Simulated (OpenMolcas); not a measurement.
# CHBrF2 (bromodifluoromethane), step by step

Aim: the energy (HF/ANO-RCC-VDZ), then a single-point energy (CASSCF(10,10)/ANO-RCC-VDZ), then the energy (CASPT2(10,10)/ANO-RCC-VDZ) of CHBrF2 (bromodifluoromethane). 

The results are computed with OpenMolcas 26.06.

**The experiment to reproduce.**

NIST CCCBDB quotes, for the gas: dipole moment 1.5 D.

The results are compared with them further down.

**1. The molecule**

CHBrF2: 5 atoms, total charge 0, spin state singlet. SMILES: `FC(F)Br`. Geometry: relaxed at PBE0-D4/def2-TZVP.

Bond lengths: F1–C2 1.332 Å, C2–F3 1.332 Å, C2–Br4 1.938 Å, C2–H5 1.090 Å. Angles: F1–C2–F3 108.5°, F1–C2–Br4 109.7°, F3–C2–Br4 109.7°, F1–C2–H5 110.3°, F3–C2–H5 110.3°, Br4–C2–H5 108.2°.

**2. A single-point energy at HF/ANO-RCC-VDZ (DKH2) (run 1)**

Input file step1.input:

```
* CHBrF2 Hartree-Fock
&GATEWAY
Coord
5
angstrom
F        0.174340      -0.623850       1.201130
C        0.141760       0.019230       0.034970
F        0.707870      -0.753840      -0.890480
Br      -1.695370       0.389750      -0.456680
H        0.671400       0.968700       0.111060
Basis=ANO-RCC-VDZ
Group=NoSym
&SEWARD
&SCF
PrOrbitals=1 1
```

On the command line:

```bash
$ export MOLCAS_MEM=1860
$ pymolcas step1.input > step1.log
```

What it wrote:

```text
--- Start Module: gateway ---
[...]
--- Stop Module: gateway /rc=_RC_ALL_IS_WELL_ ---
--- Start Module: seward ---
[...]
      Basis functions           51
--- Stop Module: seward /rc=_RC_ALL_IS_WELL_ ---
[...]
--- Start Module: scf ---
[...]
       Convergence after  11 Iterations
[...]
::    Total SCF energy                              -2841.7990123962
[...]
      Total spin, S                                     0.0000000000
[...]
      Total electronic charge=   60.000000
      Total            charge=   -0.000000
[...]
      Dipole Moment (debye):
      Origin of the operator (angstrom)=   -0.8825    0.0446   -0.2279
                   X=  3.0908E-01               Y=  2.1676E+00               Z= -5.5818E-02           Total=  2.1903E+00
      Quadrupole Moment (debye*angstrom):
[...]
--- Stop Module: scf /rc=_RC_ALL_IS_WELL_ ---
[...]
```

It took 4.2 s on 1 thread of Arm Neoverse V2, shared host; peak memory 0.41 GiB.

**3. The energy at CASSCF(10,10)/ANO-RCC-VDZ (DKH2) (run 2)**

Input file step2.inp:

```
&GATEWAY
Coord
5
angstrom
F        0.174340      -0.623850       1.201130
C        0.141760       0.019230       0.034970
F        0.707870      -0.753840      -0.890480
Br      -1.695370       0.389750      -0.456680
H        0.671400       0.968700       0.111060
Basis
ANO-RCC-VDZ
Group
NoSym
&SEWARD
&RASSCF
FileOrb
$CurrDir/step1.ScfOrb
Spin
1
Nactel
10 0 0
Inactive
25
Ras2
10
OrbListing
Nothing
OrbAppear
Compact
```

On the command line:

```bash
$ export MOLCAS_MEM=1860
$ pymolcas step2.inp > step2.log
```

What it wrote:

```text
--- Start Module: gateway ---
[...]
--- Stop Module: gateway /rc=_RC_ALL_IS_WELL_ ---
--- Start Module: seward ---
[...]
      Basis functions           51
--- Stop Module: seward /rc=_RC_ALL_IS_WELL_ ---
[...]
--- Start Module: rasscf ---
[...]
      Number of active orbitals                 10
[...]
      Spin quantum number                      0.0
[...]
      Active orbitals                           10
[...]
      Number of CSFs                         19404
[...]
      Number of root(s) required                 1
[...]
      Convergence after 69 iterations
[...]
      printout of CI-coefficients larger than  0.05 for root  1
      energy=   -2841.931098
      conf/sym  1111111111     Coeff  Weight
             1  2222200000   0.96553 0.93224
           164  2202202000  -0.11413 0.01303
      Natural orbitals and occupation numbers for root  1
      sym 1:   1.967569   1.971170   1.957960   1.983750   1.979975   0.022272   0.044223   0.028535   0.032345   0.012199
      ************************************************************************************************************************
      *                                                    Final results                                                     *
[...]
::    RASSCF root number  1 Total energy:  -2841.93109846
[...]
      Total electronic charge=   60.000000
      Total            charge=   -0.000000
[...]
      Dipole Moment (debye):
      Origin of the operator (angstrom)=   -0.8825    0.0446   -0.2279
                   X=  3.1079E-01               Y=  1.9799E+00               Z= -7.7934E-02           Total=  2.0057E+00
      Quadrupole Moment (debye*angstrom):
[...]
--- Stop Module: rasscf /rc=_RC_ALL_IS_WELL_ ---
[...]
```

It took 20 s on 1 thread of Arm Neoverse V2, shared host; peak memory 0.41 GiB.

**4. The energy at CASPT2(10,10)/ANO-RCC-VDZ (DKH2, ipea shift 0.25 Eh, pt2 variant SS) (run 3)**

Input file step3.inp:

```
&GATEWAY
Coord
5
angstrom
F        0.174340      -0.623850       1.201130
C        0.141760       0.019230       0.034970
F        0.707870      -0.753840      -0.890480
Br      -1.695370       0.389750      -0.456680
H        0.671400       0.968700       0.111060
Basis=ANO-RCC-VDZ
Group=NoSym
&SEWARD
&RASSCF
FileOrb=$CurrDir/step2.RasOrb
Spin=1
Nactel=10 0 0
Inactive=25
Ras2=10
OrbListing=Nothing
OrbAppear=Compact
&CASPT2
Imaginary=0.2
```

On the command line:

```bash
$ export MOLCAS_MEM=1860
$ pymolcas step3.inp > step3.log
```

What it wrote:

```text
--- Start Module: gateway ---
[...]
--- Stop Module: gateway /rc=_RC_ALL_IS_WELL_ ---
[...]
      Basis functions           51
[...]
--- Start Module: rasscf ---
[...]
      Number of active orbitals                 10
[...]
      Spin quantum number                      0.0
[...]
      Active orbitals                           10
[...]
      Number of CSFs                         19404
[...]
      Number of root(s) required                 1
[...]
      Convergence after  6 iterations
[...]
      printout of CI-coefficients larger than  0.05 for root  1
      energy=   -2841.931098
      conf/sym  1111111111     Coeff  Weight
             1  2222200000   0.96553 0.93224
           164  2202202000  -0.11413 0.01302
      Natural orbitals and occupation numbers for root  1
      sym 1:   1.967570   1.971170   1.957961   1.983750   1.979975   0.022272   0.044223   0.028535   0.032344   0.012200
      ************************************************************************************************************************
      *                                                    Final results                                                     *
[...]
::    RASSCF root number  1 Total energy:  -2841.93109846
[...]
      Total electronic charge=   60.000000
      Total            charge=   -0.000000
[...]
      Dipole Moment (debye):
      Origin of the operator (angstrom)=   -0.8825    0.0446   -0.2279
                   X=  3.1087E-01               Y=  1.9799E+00               Z= -7.7908E-02           Total=  2.0057E+00
      Quadrupole Moment (debye*angstrom):
[...]
--- Stop Module: rasscf /rc=_RC_ALL_IS_WELL_ ---
[...]
--- Start Module: caspt2 ---
[...]
      E2 (Variational):          -0.2209707611
      Total energy:           -2842.1520692172
[...]
      Reference weight:           0.93271
[...]
::    CASPT2 Root  1     Total energy:  -2842.15206922
[...]
--- Stop Module: caspt2 /rc=_RC_ALL_IS_WELL_ ---
[...]
```

Run time: 13 s. Hardware: 1 thread of Arm Neoverse V2, shared host; peak memory 0.41 GiB.

**5. Results**

| quantity | value |
| --- | --- |
| run 1, HF/ANO-RCC-VDZ: total energy | -2841.79901 Eh |
| run 1, HF/ANO-RCC-VDZ: dipole moment | 2.19 D |
| run 1, HF/ANO-RCC-VDZ: HOMO energy | -12.41 eV |
| run 1, HF/ANO-RCC-VDZ: LUMO energy | 2.28 eV |
| run 1, HF/ANO-RCC-VDZ: HOMO–LUMO gap | 14.69 eV |
| run 2, CASSCF(10,10)/ANO-RCC-VDZ: total energy | -2841.93110 Eh |
| run 2, CASSCF(10,10)/ANO-RCC-VDZ: dipole moment (CASSCF density) | 2.01 D |
| run 3, CASPT2(10,10)/ANO-RCC-VDZ: total energy | -2842.15207 Eh |
| run 3, CASPT2(10,10)/ANO-RCC-VDZ: dipole moment (CASSCF density) | 2.01 D |

In words: Mulliken charges (run 1, HF/ANO-RCC-VDZ) run from -0.30 on F1 to +0.36 on C2. At HF/ANO-RCC-VDZ: The measured dipole moment is 1.50 D (NIST CCCBDB); the computed value is 0.69 D (46 %) too high.
